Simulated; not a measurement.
# C₂H₆AlO (doublet): relaxing a cheap start

Where does this start of C₂H₆AlO (doublet) end when it is relaxed?

The runs use an electronic-structure code, Gaussian basis; UKS PBE0/def2-SVP.

2 further runs of the same task are left out: 2 that didn't finish.

**1. Where the work starts**

10 atoms, charge 0, spin multiplicity 2.

Atoms are counted from 1 here; the program's logs count them from 0.

Bond lengths: Al1–C2 1.993 Å, Al1–O3 1.834 Å, C2–H5 1.042 Å, C2–H6 1.176 Å, C2–H7 1.101 Å, O3–C4 1.406 Å, C4–H8 1.114 Å, C4–H9 1.111 Å, C4–H10 1.131 Å. Angles: C2–Al1–O3 120.8°, Al1–C2–H5 111.3°, Al1–C2–H6 104.0°, Al1–C2–H7 109.4°, H5–C2–H6 110.4°, H5–C2–H7 114.3°, H6–C2–H7 106.9°, Al1–O3–C4 109.4°, O3–C4–H8 114.3°, O3–C4–H9 110.7°, O3–C4–H10 110.0°, H8–C4–H9 104.3°, H8–C4–H10 108.7°, H9–C4–H10 108.6°.

Coordinates:

```
Al    0.77670    0.18550   -0.25370
C     1.14180   -1.15490   -1.68230
O     0.12140    1.84770   -0.66970
C    -1.28240    1.83060   -0.58630
H     1.77860   -0.76800   -2.41100
H     0.08180   -1.37880   -2.14030
H     1.49550   -2.09090   -1.22280
H    -1.67910    1.60490    0.42940
H    -1.70160    2.83020   -0.82820
H    -1.70310    1.07610   -1.31570
```

The start is a generated structure. Sticks and bond lists go by distance. 

**2. Relaxation**

in.yaml

```yaml
crystal:
  periodic: [false, false, false]
  atoms:
    - {symbol: Al, position_ang: [0.776700, 0.185500, -0.253700]}
    - {symbol: C, position_ang: [1.141800, -1.154900, -1.682300]}
    - {symbol: O, position_ang: [0.121400, 1.847700, -0.669700]}
    - {symbol: C, position_ang: [-1.282400, 1.830600, -0.586300]}
    - {symbol: H, position_ang: [1.778600, -0.768000, -2.411000]}
    - {symbol: H, position_ang: [0.081800, -1.378800, -2.140300]}
    - {symbol: H, position_ang: [1.495500, -2.090900, -1.222800]}
    - {symbol: H, position_ang: [-1.679100, 1.604900, 0.429400]}
    - {symbol: H, position_ang: [-1.701600, 2.830200, -0.828200]}
    - {symbol: H, position_ang: [-1.703100, 1.076100, -1.315700]}
basis:
  gaussian: {orbitals: def2-SVP}
magnetization: {spin_polarized: true, initial_magnetization: 1}
hamiltonian: {xc: pbe0}
relax: {f_tol: 0.01, max_steps: 150}
```

The run is started by

```sh
> dft run in.yaml --threads 1 --pin off --events-out ev --progress --plain --max-ram 16896MiB --backend cuda --devices 0, --max-vram 18GiB
```

The log of the run:

```text
Functional definition: PBE0
  name "PBE0"
  cite "Adamo & Barone, J. Chem. Phys. 110, 6158 (1999) doi:10.1063/1.478522"
  cite "Perdew, Burke & Ernzerhof, Phys. Rev. Lett. 77, 3865 (1996) doi:10.1103/PhysRevLett.77.3865"
  parent pbe
  parameter a = 0.25
  parameter kappa = 0.804
  parameter beta = 0.06672455060314922
  exchange = (1 - a)*pbe_x(kappa = kappa, mu = beta*pi^2/3) + a*exact_x
  correlation = pbe_c(beta = beta)
962 factors; integrals over basis functions are off by at most 3.4e-4 eV
mean field evaluation 1: about -10792.4500 eV, gradient 4.5e1 eV
mean field evaluation 2: about -10767.3100 eV, gradient 8.5e1 eV
mean field evaluation 4: about -10801.8819 eV, gradient 4.6e0 eV
mean field evaluation 8: about -10802.0136 eV, gradient 1.1e-1 eV
mean field evaluation 16: about -10802.0137 eV, gradient 6.7e-5 eV
mean field -10802.01370189 eV, -396.9666816765 hartree, gradient 6.7e-5 eV, S^2 0.752509; 0 other end points of the search recorded, 0 dependent functions left out
the calculation of the forces begins
reference -10802.01373287 eV, -396.9666828152 hartree; 20, 19 occupied and 70, 71 virtual orbitals, 962 factors
relax step   1: F+E_penalty+E_count = -10802.01370189 eV  Δ(F+E_penalty+E_count) = +0.000e0 eV  max|allowed force component| = 3.451e0 eV/Å  Δτ_max = 0.0000 Å  (28 SCF iters, accepted)
these checks for a lower state are left out or cut short: starts, cluster_reference, orbital_swaps, neighbouring_geometries, increment
962 factors; integrals over basis functions are off by at most 3.4e-4 eV
mean field -10802.28783769 eV, -396.9767559815 hartree, gradient 2.5e-5 eV, S^2 0.752364; 0 other end points of the search recorded, 0 dependent functions left out
the calculation of the forces begins
reference -10802.28786838 eV, -396.9767571094 hartree; 20, 19 occupied and 70, 71 virtual orbitals, 962 factors
relax step   2: F+E_penalty+E_count = -10802.28783769 eV  Δ(F+E_penalty+E_count) = -2.741e-1 eV  max|allowed force component| = 1.320e0 eV/Å  Δτ_max = 0.1201 Å  (30 SCF iters, accepted)
these checks for a lower state are left out or cut short: starts, cluster_reference, orbital_swaps, neighbouring_geometries, increment
962 factors; integrals over basis functions are off by at most 3.6e-4 eV
mean field evaluation 32: about -10802.4564 eV, gradient 1.6e-5 eV
mean field -10802.45635944 eV, -396.9829490416 hartree, gradient 1.5e-5 eV, S^2 0.752295; 0 other end points of the search recorded, 0 dependent functions left out
the calculation of the forces begins
reference -10802.45638969 eV, -396.9829501531 hartree; 20, 19 occupied and 70, 71 virtual orbitals, 962 factors
relax step   3: F+E_penalty+E_count = -10802.45635944 eV  Δ(F+E_penalty+E_count) = -1.685e-1 eV  max|allowed force component| = 5.789e-1 eV/Å  Δτ_max = 0.2000 Å  (34 SCF iters, accepted)
these checks for a lower state are left out or cut short: starts, cluster_reference, orbital_swaps, neighbouring_geometries, increment
962 factors; integrals over basis functions are off by at most 3.6e-4 eV
mean field -10802.52222342 eV, -396.9853694980 hartree, gradient 1.6e-5 eV, S^2 0.752489; 0 other end points of the search recorded, 0 dependent functions left out
the calculation of the forces begins
reference -10802.52225408 eV, -396.9853706249 hartree; 20, 19 occupied and 70, 71 virtual orbitals, 962 factors
relax step   4: F+E_penalty+E_count = -10802.52222342 eV  Δ(F+E_penalty+E_count) = -6.586e-2 eV  max|allowed force component| = 4.221e-1 eV/Å  Δτ_max = 0.1563 Å  (31 SCF iters, accepted)
these checks for a lower state are left out or cut short: starts, cluster_reference, orbital_swaps, neighbouring_geometries, increment
962 factors; integrals over basis functions are off by at most 3.6e-4 eV
mean field -10802.55559400 eV, -396.9865958443 hartree, gradient 1.0e-5 eV, S^2 0.752671; 0 other end points of the search recorded, 0 dependent functions left out
the calculation of the forces begins
reference -10802.55562449 eV, -396.9865969648 hartree; 20, 19 occupied and 70, 71 virtual orbitals, 962 factors
relax step   5: F+E_penalty+E_count = -10802.55559400 eV  Δ(F+E_penalty+E_count) = -3.337e-2 eV  max|allowed force component| = 5.302e-1 eV/Å  Δτ_max = 0.1337 Å  (31 SCF iters, accepted)
these checks for a lower state are left out or cut short: starts, cluster_reference, orbital_swaps, neighbouring_geometries, increment
962 factors; integrals over basis functions are off by at most 3.6e-4 eV
mean field -10802.57594751 eV, -396.9873438221 hartree, gradient 2.3e-5 eV, S^2 0.752780; 0 other end points of the search recorded, 0 dependent functions left out
the calculation of the forces begins
reference -10802.57597840 eV, -396.9873449572 hartree; 20, 19 occupied and 70, 71 virtual orbitals, 962 factors
relax step   6: F+E_penalty+E_count = -10802.57594751 eV  Δ(F+E_penalty+E_count) = -2.035e-2 eV  max|allowed force component| = 5.936e-1 eV/Å  Δτ_max = 0.1792 Å  (30 SCF iters, accepted)
these checks for a lower state are left out or cut short: starts, cluster_reference, orbital_swaps, neighbouring_geometries, increment
962 factors; integrals over basis functions are off by at most 3.6e-4 eV
mean field -10802.58598735 eV, -396.9877127792 hartree, gradient 2.1e-5 eV, S^2 0.752766; 0 other end points of the search recorded, 0 dependent functions left out
the calculation of the forces begins
reference -10802.58601813 eV, -396.9877139105 hartree; 20, 19 occupied and 70, 71 virtual orbitals, 962 factors
relax step   7: F+E_penalty+E_count = -10802.58598735 eV  Δ(F+E_penalty+E_count) = -1.004e-2 eV  max|allowed force component| = 6.061e-2 eV/Å  Δτ_max = 0.0324 Å  (32 SCF iters, accepted)
these checks for a lower state are left out or cut short: starts, cluster_reference, orbital_swaps, neighbouring_geometries, increment
962 factors; integrals over basis functions are off by at most 3.6e-4 eV
mean field evaluation 64: about -10802.5864 eV, gradient 7.3e-2 eV
mean field -10802.58644434 eV, -396.9877295733 hartree, gradient 1.2e-5 eV, S^2 0.752755; 0 other end points of the search recorded, 0 dependent functions left out
the calculation of the forces begins
reference -10802.58647507 eV, -396.9877307027 hartree; 20, 19 occupied and 70, 71 virtual orbitals, 962 factors
relax step   8: F+E_penalty+E_count = -10802.58644434 eV  Δ(F+E_penalty+E_count) = -4.570e-4 eV  max|allowed force component| = 1.418e-2 eV/Å  Δτ_max = 0.0139 Å  (32 SCF iters, accepted)
these checks for a lower state are left out or cut short: starts, cluster_reference, orbital_swaps, neighbouring_geometries, increment
962 factors; integrals over basis functions are off by at most 3.6e-4 eV
mean field -10802.58665540 eV, -396.9877373297 hartree, gradient 1.2e-5 eV, S^2 0.752752; 0 other end points of the search recorded, 0 dependent functions left out
the calculation of the forces begins
reference -10802.58668617 eV, -396.9877384604 hartree; 20, 19 occupied and 70, 71 virtual orbitals, 962 factors
relax step   9: F+E_penalty+E_count = -10802.58665540 eV  Δ(F+E_penalty+E_count) = -2.111e-4 eV  max|allowed force component| = 1.221e-2 eV/Å  Δτ_max = 0.0162 Å  (31 SCF iters, accepted)
these checks for a lower state are left out or cut short: starts, cluster_reference, orbital_swaps, neighbouring_geometries, increment
962 factors; integrals over basis functions are off by at most 3.6e-4 eV
mean field -10802.58472912 eV, -396.9876665401 hartree, gradient 9.3e-6 eV, S^2 0.752733; 0 other end points of the search recorded, 0 dependent functions left out
the calculation of the forces begins
reference -10802.58476055 eV, -396.9876676952 hartree; 20, 19 occupied and 70, 71 virtual orbitals, 962 factors
relax step  10: F+E_penalty+E_count = -10802.58472912 eV  Δ(F+E_penalty+E_count) = +1.926e-3 eV  max|allowed force component| = 2.996e-1 eV/Å  Δτ_max = 0.1977 Å  (31 SCF iters, rejected (line search))
these checks for a lower state are left out or cut short: starts, cluster_reference, orbital_swaps, neighbouring_geometries, increment
962 factors; integrals over basis functions are off by at most 3.6e-4 eV
mean field -10802.58674398 eV, -396.9877405851 hartree, gradient 1.2e-5 eV, S^2 0.752762; 0 other end points of the search recorded, 0 dependent functions left out
the calculation of the forces begins
reference -10802.58677473 eV, -396.9877417148 hartree; 20, 19 occupied and 70, 71 virtual orbitals, 962 factors
relax step  11: F+E_penalty+E_count = -10802.58674398 eV  Δ(F+E_penalty+E_count) = -8.858e-5 eV  max|allowed force component| = 1.870e-2 eV/Å  Δτ_max = 0.0124 Å  (32 SCF iters, accepted)
these checks for a lower state are left out or cut short: starts, cluster_reference, orbital_swaps, neighbouring_geometries, increment
962 factors; integrals over basis functions are off by at most 3.6e-4 eV
mean field evaluation 96: about -10802.5882 eV, gradient 1.3e-5 eV
mean field -10802.58818052 eV, -396.9877933770 hartree, gradient 1.3e-5 eV, S^2 0.752800; 0 other end points of the search recorded, 0 dependent functions left out
the calculation of the forces begins
reference -10802.58821141 eV, -396.9877945121 hartree; 20, 19 occupied and 70, 71 virtual orbitals, 962 factors
relax step  12: F+E_penalty+E_count = -10802.58818052 eV  Δ(F+E_penalty+E_count) = -1.437e-3 eV  max|allowed force component| = 3.927e-2 eV/Å  Δτ_max = 0.0723 Å  (30 SCF iters, accepted)
these checks for a lower state are left out or cut short: starts, cluster_reference, orbital_swaps, neighbouring_geometries, increment
962 factors; integrals over basis functions are off by at most 3.6e-4 eV
mean field -10802.59136817 eV, -396.9879105207 hartree, gradient 1.2e-5 eV, S^2 0.752779; 0 other end points of the search recorded, 0 dependent functions left out
the calculation of the forces begins
reference -10802.59139968 eV, -396.9879116786 hartree; 20, 19 occupied and 70, 71 virtual orbitals, 962 factors
relax step  13: F+E_penalty+E_count = -10802.59136817 eV  Δ(F+E_penalty+E_count) = -3.188e-3 eV  max|allowed force component| = 2.659e-1 eV/Å  Δτ_max = 0.1464 Å  (31 SCF iters, accepted)
these checks for a lower state are left out or cut short: starts, cluster_reference, orbital_swaps, neighbouring_geometries, increment
962 factors; integrals over basis functions are off by at most 3.6e-4 eV
mean field -10802.59535264 eV, -396.9880569473 hartree, gradient 1.4e-5 eV, S^2 0.752725; 0 other end points of the search recorded, 0 dependent functions left out
the calculation of the forces begins
reference -10802.59538434 eV, -396.9880581123 hartree; 20, 19 occupied and 70, 71 virtual orbitals, 962 factors
relax step  14: F+E_penalty+E_count = -10802.59535264 eV  Δ(F+E_penalty+E_count) = -3.984e-3 eV  max|allowed force component| = 2.332e-1 eV/Å  Δτ_max = 0.0393 Å  (31 SCF iters, accepted)
these checks for a lower state are left out or cut short: starts, cluster_reference, orbital_swaps, neighbouring_geometries, increment
962 factors; integrals over basis functions are off by at most 3.8e-4 eV
mean field -10802.62189186 eV, -396.9890322458 hartree, gradient 1.2e-5 eV, S^2 0.752632; 0 other end points of the search recorded, 0 dependent functions left out
the calculation of the forces begins
reference -10802.62192388 eV, -396.9890334224 hartree; 20, 19 occupied and 70, 71 virtual orbitals, 962 factors
relax step  15: F+E_penalty+E_count = -10802.62189186 eV  Δ(F+E_penalty+E_count) = -2.654e-2 eV  max|allowed force component| = 1.102e-1 eV/Å  Δτ_max = 0.2000 Å  (30 SCF iters, accepted)
these checks for a lower state are left out or cut short: starts, cluster_reference, orbital_swaps, neighbouring_geometries, increment
962 factors; integrals over basis functions are off by at most 4.0e-4 eV
mean field -10802.62803292 eV, -396.9892579256 hartree, gradient 1.8e-5 eV, S^2 0.752569; 0 other end points of the search recorded, 0 dependent functions left out
the calculation of the forces begins
reference -10802.62806496 eV, -396.9892591031 hartree; 20, 19 occupied and 70, 71 virtual orbitals, 962 factors
relax step  16: F+E_penalty+E_count = -10802.62803292 eV  Δ(F+E_penalty+E_count) = -6.141e-3 eV  max|allowed force component| = 3.042e-1 eV/Å  Δτ_max = 0.0701 Å  (30 SCF iters, accepted)
these checks for a lower state are left out or cut short: starts, cluster_reference, orbital_swaps, neighbouring_geometries, increment
962 factors; integrals over basis functions are off by at most 4.5e-4 eV
mean field evaluation 128: about -10802.6297 eV, gradient 1.4e-3 eV
mean field -10802.62968786 eV, -396.9893187433 hartree, gradient 1.4e-5 eV, S^2 0.752548; 0 other end points of the search recorded, 0 dependent functions left out
the calculation of the forces begins
reference -10802.62972004 eV, -396.9893199262 hartree; 20, 19 occupied and 70, 71 virtual orbitals, 962 factors
relax step  17: F+E_penalty+E_count = -10802.62968786 eV  Δ(F+E_penalty+E_count) = -1.655e-3 eV  max|allowed force component| = 5.091e-1 eV/Å  Δτ_max = 0.1945 Å  (31 SCF iters, accepted)
these checks for a lower state are left out or cut short: starts, cluster_reference, orbital_swaps, neighbouring_geometries, increment
962 factors; integrals over basis functions are off by at most 4.5e-4 eV
mean field -10802.64556618 eV, -396.9899022611 hartree, gradient 1.4e-5 eV, S^2 0.752416; 0 other end points of the search recorded, 0 dependent functions left out
the calculation of the forces begins
reference -10802.64559818 eV, -396.9899034369 hartree; 20, 19 occupied and 70, 71 virtual orbitals, 962 factors
relax step  18: F+E_penalty+E_count = -10802.64556618 eV  Δ(F+E_penalty+E_count) = -1.588e-2 eV  max|allowed force component| = 5.081e-2 eV/Å  Δτ_max = 0.0575 Å  (31 SCF iters, accepted)
these checks for a lower state are left out or cut short: starts, cluster_reference, orbital_swaps, neighbouring_geometries, increment
962 factors; integrals over basis functions are off by at most 4.5e-4 eV
mean field -10802.64438293 eV, -396.9898587774 hartree, gradient 1.1e-5 eV, S^2 0.752371; 0 other end points of the search recorded, 0 dependent functions left out
the calculation of the forces begins
reference -10802.64441526 eV, -396.9898599655 hartree; 20, 19 occupied and 70, 71 virtual orbitals, 962 factors
relax step  19: F+E_penalty+E_count = -10802.64438293 eV  Δ(F+E_penalty+E_count) = +1.183e-3 eV  max|allowed force component| = 1.248e-1 eV/Å  Δτ_max = 0.0832 Å  (31 SCF iters, rejected (line search))
these checks for a lower state are left out or cut short: starts, cluster_reference, orbital_swaps, neighbouring_geometries, increment
962 factors; integrals over basis functions are off by at most 4.5e-4 eV
mean field -10802.64653689 eV, -396.9899379340 hartree, gradient 2.2e-5 eV, S^2 0.752393; 0 other end points of the search recorded, 0 dependent functions left out
the calculation of the forces begins
reference -10802.64656903 eV, -396.9899391151 hartree; 20, 19 occupied and 70, 71 virtual orbitals, 962 factors
relax step  20: F+E_penalty+E_count = -10802.64653689 eV  Δ(F+E_penalty+E_count) = -9.707e-4 eV  max|allowed force component| = 3.975e-2 eV/Å  Δτ_max = 0.0389 Å  (31 SCF iters, accepted)
these checks for a lower state are left out or cut short: starts, cluster_reference, orbital_swaps, neighbouring_geometries, increment
962 factors; integrals over basis functions are off by at most 4.5e-4 eV
mean field -10802.64665387 eV, -396.9899422328 hartree, gradient 1.5e-5 eV, S^2 0.752401; 0 other end points of the search recorded, 0 dependent functions left out
the calculation of the forces begins
reference -10802.64668600 eV, -396.9899434135 hartree; 20, 19 occupied and 70, 71 virtual orbitals, 962 factors
relax step  21: F+E_penalty+E_count = -10802.64665387 eV  Δ(F+E_penalty+E_count) = -1.170e-4 eV  max|allowed force component| = 4.921e-3 eV/Å  Δτ_max = 0.0054 Å  (26 SCF iters, accepted)
962 factors; integrals over basis functions are off by at most 4.5e-4 eV
mean field evaluation 160: about -10802.6467 eV, gradient 1.5e-5 eV
mean field -10802.64665387 eV, -396.9899422328 hartree, gradient 1.5e-5 eV, S^2 0.752401; 1 other end points of the search recorded, 0 dependent functions left out
the calculation of the forces begins
reference -10802.64668600 eV, -396.9899434135 hartree; 20, 19 occupied and 70, 71 virtual orbitals, 962 factors
Total energy: -10802.64668600 eV, -396.9899434135 hartree
Atom 0 at     0.858907     0.265174    -0.575902 Å, force     0.000877     0.000977     0.002941 eV/Å
Atom 1 at     1.355857    -1.288947    -1.682675 Å, force    -0.004921     0.002350    -0.001726 eV/Å
Atom 2 at    -0.671137     0.951174    -0.893729 Å, force     0.000811     0.000813    -0.003163 eV/Å
Atom 3 at    -1.525353     1.977534    -0.524648 Å, force     0.001189    -0.001644     0.003861 eV/Å
Atom 4 at     1.912949    -0.942485    -2.569835 Å, force     0.000830    -0.000151    -0.001507 eV/Å
Atom 5 at     0.447603    -1.809802    -2.027161 Å, force     0.000386    -0.000117    -0.001264 eV/Å
Atom 6 at     1.998246    -1.998640    -1.139688 Å, force     0.000171    -0.000689     0.002997 eV/Å
Atom 7 at    -1.783772     1.943079     0.550308 Å, force    -0.001750    -0.001017     0.000547 eV/Å
Atom 8 at    -1.092936     2.975436    -0.725969 Å, force    -0.001159     0.000339    -0.003863 eV/Å
Atom 9 at    -2.470763     1.909877    -1.091301 Å, force     0.003568    -0.000861     0.001176 eV/Å
Dipole moment:     0.003777     0.069046     0.055287 e Å
```

Wall time 97 s (1 × NVIDIA H100 80GB HBM3 with 1 thread of AMD EPYC 7R13 (Zen 3), shared host); peak host memory 4 GiB.

Relaxation path: (the energy doesn't fall at every step)

```csv
step,energy from step 1 (eV),largest force component (eV/Å)
1,0.0000,3.4512
2,-0.2741,1.3199
3,-0.4427,0.5789
4,-0.5085,0.4221
5,-0.5419,0.5302
6,-0.5622,0.5936
7,-0.5723,0.0606
8,-0.5727,0.0142
9,-0.5730,0.0122
10,-0.5710,0.2996
11,-0.5730,0.0187
12,-0.5745,0.0393
13,-0.5777,0.2659
14,-0.5817,0.2332
15,-0.6082,0.1102
16,-0.6143,0.3042
17,-0.6160,0.5091
18,-0.6319,0.0508
19,-0.6307,0.1248
20,-0.6328,0.0397
21,-0.6330,0.0049
```

Distances of close pairs at the start and the end, largest changes first:

```csv
bond,before (Å),after (Å),change (Å)
Al1–O3,1.834,1.707,-0.128
C2–H6,1.176,1.102,-0.074
C2–H5,1.042,1.103,+0.061
C4–H10,1.131,1.104,-0.026
Al1–C2,1.993,1.972,-0.021
O3–C4,1.406,1.385,-0.021
C4–H8,1.114,1.106,-0.007
C4–H9,1.111,1.106,-0.005
```

Mulliken charges at the end point, from the report:

```csv
atom,value (e)
Al1,0.52
C2,-0.43
O3,-0.55
C4,0.15
H5,0.07
H6,0.08
H7,0.08
H8,0.03
H9,0.03
H10,0.03
```

At the end: Bond lengths: Al1–C2 1.972 Å, Al1–O3 1.707 Å, C2–H5 1.103 Å, C2–H6 1.102 Å, C2–H7 1.101 Å, O3–C4 1.385 Å, C4–H8 1.106 Å, C4–H9 1.106 Å, C4–H10 1.104 Å. Angles: C2–Al1–O3 116.0°, Al1–C2–H5 109.3°, Al1–C2–H6 109.9°, Al1–C2–H7 112.2°, H5–C2–H6 108.2°, H5–C2–H7 107.7°, H6–C2–H7 109.3°, Al1–O3–C4 143.2°, O3–C4–H8 112.3°, O3–C4–H9 112.3°, O3–C4–H10 110.2°, H8–C4–H9 107.2°, H8–C4–H10 107.3°, H9–C4–H10 107.3°.

**3. Outcome**

```
                  quantity           value
                     steps              21
             energy gained        0.633 eV
shift from the start (rms)         0.649 Å
              total energy  -10802.6467 eV
             dipole moment          0.43 D
                      ⟨S²⟩           0.752
```

**Reading.** The bonds of the start are those of the end. Al1–O3 went from 1.834 to 1.707 Å. No vibrations were run, so this is a stationary point, not a proven minimum, and this spin need not be the ground state's.
